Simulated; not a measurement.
# BiPd: stress in a strained cell

BiPd is deformed so: equal xy, yz and zx engineering shear strains of +1 %. What stress and forces result, by LAPW, PAW and all-electron datasets made for the crystal?

Program: an electronic-structure code. Level of theory: DFT PBEsol, scalar-relativistic. These are calculated values, not measurements.

### 1 The system as given

It takes space group P6_3/mmc (No. 194, hexagonal). Conventional cell: a = 4.230 Å, b = 4.230 Å, c = 5.690 Å, α = 90.00°, β = 90.00°, γ = 120.00°. Bi (site symmetry -6m2) is surrounded by 6 Pd at 2.83 Å. Around Pd (site symmetry -3m) lie 6 Bi at 2.83 Å and 2 Pd at 2.85 Å.

Structure file:

```cif
data_structure
_symmetry_space_group_name_H-M 'P 1'
_symmetry_Int_Tables_number 1
_cell_length_a 4.2300
_cell_length_b 4.2300
_cell_length_c 5.6900
_cell_angle_alpha 90.000
_cell_angle_beta 90.000
_cell_angle_gamma 120.000
_cell_volume 88.17
loop_
_atom_site_label
_atom_site_type_symbol
_atom_site_fract_x
_atom_site_fract_y
_atom_site_fract_z
_atom_site_occupancy
Bi1 Bi 0.33333 0.66667 0.25000 1
Bi2 Bi 0.66667 0.33333 0.75000 1
Pd1 Pd 0.00000 0.00000 0.00000 1
Pd2 Pd 0.00000 0.00000 0.50000 1
```

Atoms are numbered in the order of the input: Bi1, Bi2, Pd3, Pd4.

### 2 After the deformation

Space group P6_3/mmc before, P-1 after.

### 3 Full-potential LAPW

input.yaml

```yaml
crystal:
  lattice:
    - [4.2300011007, 0.0211500055, 0.0211500055]
    - [-2.0966841083, 3.6527134086, 0.0077414393]
    - [0.02845, 0.02845, 5.69]
  atoms:
    - { symbol: Bi, position: [0.3333333333, 0.6666666667, 0.25] }
    - { symbol: Bi, position: [0.6666666667, 0.3333333333, 0.75] }
    - { symbol: Pd, position: [0.0, 0.0, 0.0] }
    - { symbol: Pd, position: [0.0, 0.0, 0.5] }
kpoints:
  mp_grid: { grid: [9, 9, 6] }
  band_path:
    path:
      - [0.0, 0.0, 0.0]
      - [0.0, -0.5, 0.0]
      - [0.0, 0.0, 0.5]
      - [0.0, 0.0, 0.0]
      - [-0.5, 0.0, 0.0]
      - [-0.5, 0.5, -0.5]
      - [0.0, 0.0, 0.0]
      - [-0.5, 0.0, -0.5]
      - [-0.5, 0.5, 0.0]
    npoints: 5
scf:
  occupations: { method: fermi_dirac, width: 0.03 }
hamiltonian:
  xc: pbesol
  pseudopotentials: { kind: all_electron, lapw: { basis_error: 0.0005 } }
output:
  forces: true
  stress: true
  eigenvalues: true
```

The run is started by

```bash
dft run input.yaml --threads 1 --pin off --max-ram 4096MiB --backend cpu --events-out ev --progress --plain --runs-dir out
```

The log of the run:

```text
LAPW: plane waves up to 8.546 Å⁻¹, error target 5.0e-4 eV per atom; small_component_spin mean_spin; Pd in spheres of 1.393 Å, 28 of its electrons in bands, Dirac shells []; Bi in spheres of 1.419 Å, 37 of its electrons in bands, Dirac shells []
Engine: dft
Pseudopotentials: kind: all_electron
Pseudopotential: Bi, LAPW, valence charge 37, Koelling and Harmon's equation, gaussian nucleus
Pseudopotential: Pd, LAPW, valence charge 28, Koelling and Harmon's equation, gaussian nucleus
Functional definition: PBEsol
  exchange = pbesol_x
  correlation = pbesol_c
Crystal: 4 atoms, lattice volume = 88.164 Å³
Basis set: ecut = 278.2892171301095 eV, 931 PW (Γ), exchange–correlation at level 2
Bands: 78, of which v1, the nominal top of the filled ones, is band 65 counted from 1 (64 counted from 0)
Symmetry: 2 space group operations
Space group: P-1 (ITA 2), of the structure as read, at distance tolerance 4.5e-5 Å
k-points: 244 of 486
Non-local potential: Bi, projectors of the file, none
Non-local potential: Pd, projectors of the file, none
Initial density: superposition of atomic densities (chi_scale 0.1, normalization cell, long waves kept (reshape's long-wave potential 0.00 eV rms))
Initial wavefunctions: plane waves of lowest kinetic energy (no species holds an atomic orbital)
Functional: x = pbesol(κ = 0.804, μ = 0.12345679012345678), c = pbesol(β = 0.046)
iter 1 solved again at ethr=3.40e-3 eV; its pass at ethr=1.00e-1 eV (dr2=4.42e0 eV) is discarded
SCF iter   1: F=—  HF=-1445588.669339 eV  |F-HF|=—  |Δ(HF+E_count)|=         —  Δρ=5.44e-2  dr2=4.43e0  ethr=3.40e-3  ⟨swp⟩=2.0  Hψ=113258  notcnv=0
preconditioner: auto → LDOS  [metal: Δε(μ)=0.003 eV  Ē_g=18.357 eV  σ=0.030 eV  W_gap=0.02  n_scr=34 (ndim 8)  ℏωp=28.0 eV  f_vac=0.092  D(μ)=2.82/eV (n_scr^D=22)  β→1.0]
iter 2 solved again at ethr=6.93e-5 eV; its pass at ethr=3.40e-3 eV (dr2=9.01e-2 eV) is discarded
SCF iter   2: F=—  HF=-1445586.498488 eV  |F-HF|=—  |Δ(HF+E_count)|=    2.17e0  Δρ=1.28e-2  dr2=9.01e-2  ethr=6.93e-5  ⟨swp⟩=2.0  Hψ=97277  notcnv=0
SCF iter   3: F=—  HF=-1445585.270918 eV  |F-HF|=—  |Δ(HF+E_count)|=    1.23e0  Δρ=5.28e-3  dr2=3.11e-2  ethr=6.93e-5  ⟨swp⟩=3.0  Hψ=63495  notcnv=0
SCF iter   4: F=—  HF=-1445585.200306 eV  |F-HF|=—  |Δ(HF+E_count)|=         —  Δρ=1.42e-3  dr2=2.51e-3  ethr=2.39e-5  ⟨swp⟩=2.0  Hψ=55655  notcnv=0
the basis was enlarged: its passes take 498.9 KiB over the memory plan, 1 of 1 planned eigensolver slots
SCF iter   5: F=—  HF=-1445585.199056 eV  |F-HF|=—  |Δ(HF+E_count)|=   1.25e-3  Δρ=4.21e-4  dr2=1.95e-4  ethr=1.93e-6  ⟨swp⟩=2.0  Hψ=54936  notcnv=0
SCF iter   6: F=—  HF=-1445585.198879 eV  |F-HF|=—  |Δ(HF+E_count)|=   1.76e-4  Δρ=1.54e-4  dr2=1.96e-5  ethr=1.50e-7  ⟨swp⟩=2.0  Hψ=54933  notcnv=0
SCF iter   7: F=—  HF=-1445585.198887 eV  |F-HF|=—  |Δ(HF+E_count)|=   7.20e-6  Δρ=3.50e-5  dr2=6.08e-7  ethr=1.51e-8  ⟨swp⟩=2.0  Hψ=54934  notcnv=0
SCF iter   8: F=-1445585.198887 eV  HF=-1445585.198887 eV  |F-HF|=4.24e-8  |Δ(HF+E_count)|=   5.12e-7  Δρ=5.71e-6  dr2=3.90e-8  ethr=4.67e-10  ⟨swp⟩=2.9  Hψ=55388  notcnv=0
SCF 1 converged in 8 iterations: F = -1445585.198887 eV  dr2 = 3.90e-8
NSCF: frozen V_eff on 41 k-points
SCF converged after 8 iterations
Free energy (F): -1445585.198887 eV
Harris-Foulkes:  -1445585.198887 eV  (|F-HF|=4.24e-8)
Internal energy: -1445585.190072 eV  (E = F + TS)
E sigma→0 (E₀):  -1445585.194479 eV
Entropy (-TS):   -0.008816 eV (-2.204 meV/atom)
Fermi energy:    18.406287 eV
--- Per-component energies (eV) ---
  E_band       = -11483.299404
  E_kinetic    = 1642007.577984
  E_xc         = -29014.061749
  E_electrostatic = -3058578.706307  (all electrons and nuclei)
  E_smearing   = -0.008816  (= −TS)
  E_closure    = 0.000000  (closes the sum)
  E_atoms      = -1445566.458841  (free atoms, spherical and without spin; not in F)
  Σ components = -1445585.198887   (vs F -1445585.198887, Δ=0.00e0)
  Basis errors (estimates in eV, not in F): energy 1.6e-4 per atom: plane waves 1.5e-4 (8.0e-5 summed), levels above the bands 3.9e-158, relativity 1.4e-8, radial functions 1.7e-5, core shells 4.1e-7; eigenvalues (radial functions only) 8.8e-7; not estimated: angular momenta, meshes, grids; target (lapw.basis_error) 5.0e-4; muffin-tin radii Pd 1.393 Å, Bi 1.419 Å
--- Forces (eV/Å), atoms counted from 1 ---
  atom   1  Bi     0.06177337    -0.00138642    -0.00235211
  atom   2  Bi    -0.06177337     0.00138642     0.00235211
  atom   3  Pd     0.00000000     0.00000000     0.00000000
  atom   4  Pd     0.00000000     0.00000000     0.00000000
  max |Σ_I F_I| component: 0.00e0 eV/Å
--- Stress (GPa, compression-positive) ---
        0.512277      -0.300469      -0.400052
       -0.300469       0.501734      -0.398700
       -0.400052      -0.398700      -0.362320
  P = ⅓ Tr σ = 0.2172 GPa (2.172 kbar)
--- Band table (eV; the first three rows and the last of 244) ---
  k-point 0: bands = ["-306.3545", "-306.3530", "-306.3509", "-306.3497", "-306.3159", "-306.3156", "-306.3152", "-306.3148", "-306.3083", "-306.3082", "-134.7517", "-134.7517", "-129.8998", "-129.8998", "-129.8992", "-129.8992", "-129.8991", "-129.8991", "-129.8974", "-129.8974", "-129.8973", "-129.8973", "-129.8940", "-129.8940", "-129.8940", "-129.8940", "-72.9643", "-72.9639", "-72.9528", "-72.9527", "-72.9524", "-72.9523", "-66.0265", "-66.0146", "-31.8671", "-31.8260", "-31.8213", "-31.8058", "-31.8012", "-31.7088", "-4.4098", "-4.4072", "-4.3678", "-4.3673", "-4.3626", "-4.3586", "-4.3580", "-4.3474", "-4.3268", "-4.3257", "5.5526", "8.2168", "12.7811", "13.6908", "13.6921", "14.1180", "14.9636", "14.9875", "15.5074", "15.5172", "16.3527", "16.3540", "18.4463", "19.2737", "19.3321", "21.3307", "21.4859", "21.5693", "21.6027", "22.0936", "24.6381", "24.7562", "26.4580", "26.7176", "26.7410", "27.1184", "28.5717", "29.0950"]
  k-point 1: bands = ["-306.3545", "-306.3530", "-306.3509", "-306.3497", "-306.3159", "-306.3156", "-306.3152", "-306.3148", "-306.3083", "-306.3082", "-134.7517", "-134.7517", "-129.8998", "-129.8998", "-129.8992", "-129.8992", "-129.8991", "-129.8991", "-129.8974", "-129.8974", "-129.8973", "-129.8973", "-129.8940", "-129.8940", "-129.8940", "-129.8940", "-72.9642", "-72.9639", "-72.9528", "-72.9527", "-72.9524", "-72.9523", "-66.0257", "-66.0154", "-31.8569", "-31.8252", "-31.8206", "-31.8064", "-31.8019", "-31.7193", "-4.4064", "-4.4042", "-4.3699", "-4.3695", "-4.3615", "-4.3569", "-4.3565", "-4.3482", "-4.3296", "-4.3284", "5.6693", "7.9035", "13.2156", "13.7871", "13.7881", "14.2483", "15.0299", "15.0532", "15.3609", "15.3694", "16.1780", "16.1817", "18.1128", "19.5548", "19.6098", "20.1828", "21.5001", "21.5339", "21.6998", "23.1454", "24.6372", "24.7528", "26.0981", "26.3159", "26.3447", "27.0569", "27.9863", "29.4089"]
  k-point 2: bands = ["-306.3545", "-306.3530", "-306.3509", "-306.3497", "-306.3159", "-306.3156", "-306.3152", "-306.3148", "-306.3083", "-306.3082", "-134.7517", "-134.7517", "-129.8998", "-129.8998", "-129.8992", "-129.8992", "-129.8991", "-129.8991", "-129.8974", "-129.8974", "-129.8973", "-129.8973", "-129.8940", "-129.8940", "-129.8940", "-129.8940", "-72.9642", "-72.9640", "-72.9528", "-72.9527", "-72.9524", "-72.9523", "-66.0236", "-66.0176", "-31.8300", "-31.8231", "-31.8189", "-31.8079", "-31.8030", "-31.7480", "-4.3976", "-4.3962", "-4.3761", "-4.3759", "-4.3584", "-4.3524", "-4.3521", "-4.3500", "-4.3368", "-4.3353", "6.0122", "7.2368", "14.0622", "14.0653", "14.1450", "14.5704", "14.9684", "14.9738", "15.2186", "15.2397", "15.8364", "15.8484", "17.5379", "18.6597", "20.1680", "20.2173", "21.2587", "21.2961", "22.5557", "23.9257", "24.7049", "24.8156", "25.4799", "25.6253", "25.6381", "25.6857", "29.1011", "30.2539"]
  k-point 243: bands = ["-306.3545", "-306.3530", "-306.3509", "-306.3497", "-306.3159", "-306.3156", "-306.3152", "-306.3148", "-306.3083", "-306.3082", "-134.7517", "-134.7517", "-129.8998", "-129.8998", "-129.8992", "-129.8992", "-129.8991", "-129.8991", "-129.8974", "-129.8974", "-129.8973", "-129.8973", "-129.8940", "-129.8940", "-129.8940", "-129.8940", "-72.9641", "-72.9640", "-72.9528", "-72.9527", "-72.9524", "-72.9523", "-66.0257", "-66.0154", "-31.8566", "-31.8256", "-31.8219", "-31.8070", "-31.8028", "-31.7194", "-4.4100", "-4.3935", "-4.3842", "-4.3660", "-4.3518", "-4.3484", "-4.3409", "-4.3328", "-4.3286", "-4.3237", "6.9050", "7.6143", "12.9899", "13.7792", "14.0862", "14.2933", "14.8838", "15.1923", "15.5596", "15.7452", "15.8384", "16.0512", "16.2945", "16.8972", "17.1727", "18.4568", "20.1088", "20.9262", "23.4597", "23.7479", "24.5130", "26.6967", "26.9495", "28.3413", "29.4589", "29.6128", "30.6412", "31.3469"]
```

Wall time 3.7 min (1 thread of Intel Xeon 6975P-C (Granite Rapids), shared host); peak memory 3 GiB.

Result: pressure 0.22 GPa; no gap; largest force 0.062 eV/Å.

### 4 Frozen-core PAW

input.yaml

```yaml
crystal:
  lattice:
    - [4.2300011007, 0.0211500055, 0.0211500055]
    - [-2.0966841083, 3.6527134086, 0.0077414393]
    - [0.02845, 0.02845, 5.69]
  atoms:
    - { symbol: Bi, position: [0.3333333333, 0.6666666667, 0.25] }
    - { symbol: Bi, position: [0.6666666667, 0.3333333333, 0.75] }
    - { symbol: Pd, position: [0.0, 0.0, 0.0] }
    - { symbol: Pd, position: [0.0, 0.0, 0.5] }
kpoints:
  mp_grid: { grid: [9, 9, 6] }
scf:
  occupations: { method: fermi_dirac, width: 0.03 }
hamiltonian:
  xc: pbesol
  pseudopotentials: { kind: paw }
output:
  forces: true
  stress: true
  eigenvalues: true
  efg: { contact_densities: true }
```

The run is started by

```bash
dft run input.yaml --threads 1 --pin off --max-ram 4096MiB --backend cpu --events-out ev --progress --plain --runs-dir out
```

The log of the run:

```text
Pd, Bi: output.efg is read without spin–orbit coupling, which moves field gradients at and beside such atoms by some per cent and up to a factor of two; PAW files take it under magnetization.noncollinear and magnetization.spin_orbit
[... 1 set-up line as earlier in the session ...]
Pseudopotentials: kind: paw
Pseudopotential: Bi, paw, valence charge 15, recommended cutoff 420 eV (normal)
Pseudopotential: Pd, paw, valence charge 18, recommended cutoff 420 eV (normal)
[... 3 set-up lines as earlier in the session ...]
Crystal: 4 atoms, lattice volume = 88.164 Å³
Basis set: ecut = 420 eV, 1699 PW (Γ), exchange–correlation on 60×60×80 points (8 copies of the dense FFT grid, shifted against one another)
Bands: 40, of which v1, the nominal top of the filled ones, is band 33 counted from 1 (32 counted from 0)
[... 2 set-up lines as earlier in the session ...]
k-points: 244 of 486
Non-local potential: Bi, projectors of the file, l = 0: 2, l = 1: 2, l = 2: 2, l = 3: 2
Non-local potential: Pd, projectors of the file, l = 0: 2, l = 1: 2, l = 2: 2, l = 3: 1
PAW form: soft (Blöchl's): semilocal exchange-correlation on the pseudo side does not see the compensation charge
PAW frozen core: Bi, regenerated for the run's functional, and the local potential with it (the file was generated under x = pbe(κ = 0.804, μ = 0.2195149727645171), c = pbe(β = 0.06672455060314922))
PAW frozen core: Pd, regenerated for the run's functional, and the local potential with it (the file was generated under x = pbe(κ = 0.804, μ = 0.2195149727645171), c = pbe(β = 0.06672455060314922))
PAW one-centre angular grid: Bi, 590 points (default); XC on 64 Gauss nodes
PAW one-centre angular grid: Pd, 590 points (default); XC on 64 Gauss nodes
Initial density: superposition of atomic densities (neutral atoms: chi_scale 0, normalization atom), corrected by the library's trained network
Initial wavefunctions: pseudopotential atomic-orbital guess
[... 1 set-up line as earlier in the session ...]
SCF iter   1: F=—  HF=-38298.597044 eV  |F-HF|=—  |Δ(HF+E_count)|=         —  Δρ=7.50e-3  dr2=5.51e-2  ethr=1.77e-3  ⟨swp⟩=6.7  Hψ=39304  notcnv=0  defer=19
preconditioner: auto → LDOS  [metal: Δε(μ)=0.001 eV  Ē_g=15.829 eV  σ=0.030 eV  W_gap=0.01  n_scr=22 (ndim 8)  ℏωp=28.0 eV  f_vac=0.015  D(μ)=3.20/eV (n_scr^D=22)  β→1.0]
SCF iter   2: F=—  HF=-38298.591834 eV  |F-HF|=—  |Δ(HF+E_count)|=   5.21e-3  Δρ=4.81e-3  dr2=1.51e-2  ethr=8.34e-5  ⟨swp⟩=2.1  Hψ=20591  notcnv=0  defer=426
SCF iter   3: F=—  HF=-38298.587512 eV  |F-HF|=—  |Δ(HF+E_count)|=   4.32e-3  Δρ=8.89e-4  dr2=9.05e-4  ethr=2.29e-5  ⟨swp⟩=2.0  Hψ=18182  notcnv=0  defer=426
SCF iter   4: F=—  HF=-38298.587363 eV  |F-HF|=—  |Δ(HF+E_count)|=   1.49e-4  Δρ=1.26e-4  dr2=2.17e-5  ethr=1.37e-6  ⟨swp⟩=2.0  Hψ=11312  notcnv=0  defer=426
SCF iter   5: F=—  HF=-38298.587354 eV  |F-HF|=—  |Δ(HF+E_count)|=   8.32e-6  Δρ=2.46e-5  dr2=3.04e-7  ethr=3.28e-8  ⟨swp⟩=2.0  Hψ=12412  notcnv=0  defer=426
SCF iter   6: F=-38298.587354 eV  HF=-38298.587354 eV  |F-HF|=1.51e-9  |Δ(HF+E_count)|=   3.29e-8  Δρ=4.55e-6  dr2=9.44e-9  ethr=1.52e-10  ⟨swp⟩=10.0  Hψ=49148  notcnv=0
SCF 1 converged in 6 iterations: F = -38298.587354 eV  dr2 = 9.44e-9
SCF converged after 6 iterations
Free energy (F): -38298.587354 eV
Harris-Foulkes:  -38298.587354 eV  (|F-HF|=1.51e-9)
Internal energy: -38298.578534 eV  (E = F + TS)
E sigma→0 (E₀):  -38298.582944 eV
Entropy (-TS):   -0.008821 eV (-2.205 meV/atom)
Fermi energy:    14.932014 eV
--- Per-component energies (eV) ---
  E_band       = -534.419430
  E_kinetic    = 1638.740175
  E_local      = -7431.317169  (includes V_loc(G=0)·N_el)
  E_nonlocal   = 1564.918484
  E_hartree    = 2822.685542
  E_xc         = -636.511578
  E_vxc        = -711.758564  (∫ρ·V_xc dr)
  E_paw        = -28393.255691  (= ΣΔE_a)
  E_vpaw       = -1240.372999  (= ΣTr[D̂ρ^β])
  E_aug_tail   = -0.000498  (compensation charges beyond the density's cutoff)
  E_ewald      = -7864.622351
  E_core_change = 0.784553  (= ΣΔE_core)
  E_smearing   = -0.008821  (= −TS)
  E_closure    = -0.000000  (closes the sum)
  Σ components = -38298.587354   (vs F -38298.587354, Δ=0.00e0)
--- Forces (eV/Å), atoms counted from 1 ---
  atom   1  Bi     0.06196553    -0.00138088    -0.00235922
  atom   2  Bi    -0.06196553     0.00138088     0.00235922
  atom   3  Pd     0.00000000     0.00000000     0.00000000
  atom   4  Pd     0.00000000     0.00000000     0.00000000
  max |Σ_I F_I| component: 0.00e0 eV/Å
--- Stress (GPa, compression-positive) ---
        0.507255      -0.301440      -0.400574
       -0.301440       0.496648      -0.399258
       -0.400574      -0.399258      -0.360509
  P = ⅓ Tr σ = 0.2145 GPa (2.145 kbar)
--- PAW observables at the nuclei: V_zz in 10²¹ V/m², potentials from the cell's mean, atoms counted from 1 ---
  atom   1  Bi V_zz =    +8.096078   η = 0.0483   by run symmetry: allowed
            electrostatic potential = -17835.764839 V   contact ρ = 17883758.910133 e/Å³
  atom   2  Bi V_zz =    +8.096078   η = 0.0483   by run symmetry: allowed
            electrostatic potential = -17835.764839 V   contact ρ = 17883758.910133 e/Å³
  atom   3  Pd V_zz =    -5.240750   η = 0.0625   by run symmetry: allowed
            electrostatic potential = -7252.193575 V   contact ρ = 864342.156089 e/Å³
  atom   4  Pd V_zz =    -5.235022   η = 0.0280   by run symmetry: allowed
            electrostatic potential = -7252.193820 V   contact ρ = 864342.190409 e/Å³
--- Band table (eV; the first three rows and the last of 244) ---
  k-point 0: bands = ["-69.5110", "-69.4991", "-35.3466", "-35.3074", "-35.3026", "-35.2869", "-35.2820", "-35.1882", "-7.8792", "-7.8767", "-7.8361", "-7.8355", "-7.8329", "-7.8271", "-7.8265", "-7.8177", "-7.7964", "-7.7953", "2.0762", "4.7414", "9.3080", "10.2183", "10.2197", "10.6466", "11.4905", "11.5146", "12.0330", "12.0427", "12.8789", "12.8802", "14.9726", "15.7995", "15.8579", "17.8559", "18.0110", "18.0963", "18.1296", "18.6163", "21.1641", "21.2822"]
  k-point 1: bands = ["-69.5102", "-69.4999", "-35.3363", "-35.3066", "-35.3019", "-35.2875", "-35.2827", "-35.1988", "-7.8759", "-7.8736", "-7.8383", "-7.8379", "-7.8317", "-7.8253", "-7.8250", "-7.8185", "-7.7991", "-7.7979", "2.1930", "4.4281", "9.7424", "10.3145", "10.3156", "10.7767", "11.5568", "11.5802", "11.8866", "11.8950", "12.7043", "12.7080", "14.6389", "16.0806", "16.1356", "16.7079", "18.0270", "18.0608", "18.2253", "19.6676", "21.1633", "21.2790"]
  k-point 2: bands = ["-69.5081", "-69.5021", "-35.3099", "-35.3044", "-35.3001", "-35.2888", "-35.2836", "-35.2274", "-7.8669", "-7.8655", "-7.8449", "-7.8447", "-7.8287", "-7.8218", "-7.8207", "-7.8194", "-7.8060", "-7.8044", "2.5360", "3.7612", "10.5894", "10.5923", "10.6719", "11.0984", "11.4945", "11.4998", "11.7453", "11.7666", "12.3628", "12.3749", "14.0640", "15.1852", "16.6942", "16.7434", "17.7855", "17.8228", "19.0817", "20.4480", "21.2314", "21.3421"]
  k-point 243: bands = ["-69.5102", "-69.4999", "-35.3361", "-35.3071", "-35.3032", "-35.2880", "-35.2837", "-35.1988", "-7.8797", "-7.8630", "-7.8537", "-7.8352", "-7.8207", "-7.8173", "-7.8094", "-7.8025", "-7.7981", "-7.7933", "3.4299", "4.1404", "9.5175", "10.3065", "10.6133", "10.8209", "11.4103", "11.7189", "12.0858", "12.2716", "12.3644", "12.5775", "12.8207", "13.4229", "13.6984", "14.9825", "16.6346", "17.4518", "19.9839", "20.2714", "21.0381", "23.2210"]
```

Wall time 18 s (1 thread of Intel Xeon 6975P-C (Granite Rapids), shared host); peak memory 0.88 GiB.

Read from it: pressure 0.21 GPa; no gap; largest force 0.062 eV/Å; Vzz Bi1 8.10 (η = 0.05), Pd3 -5.24 (η = 0.06), Pd4 -5.24 (η = 0.03) (10²¹ V/m²).

(Continued in part 2 of 2.)
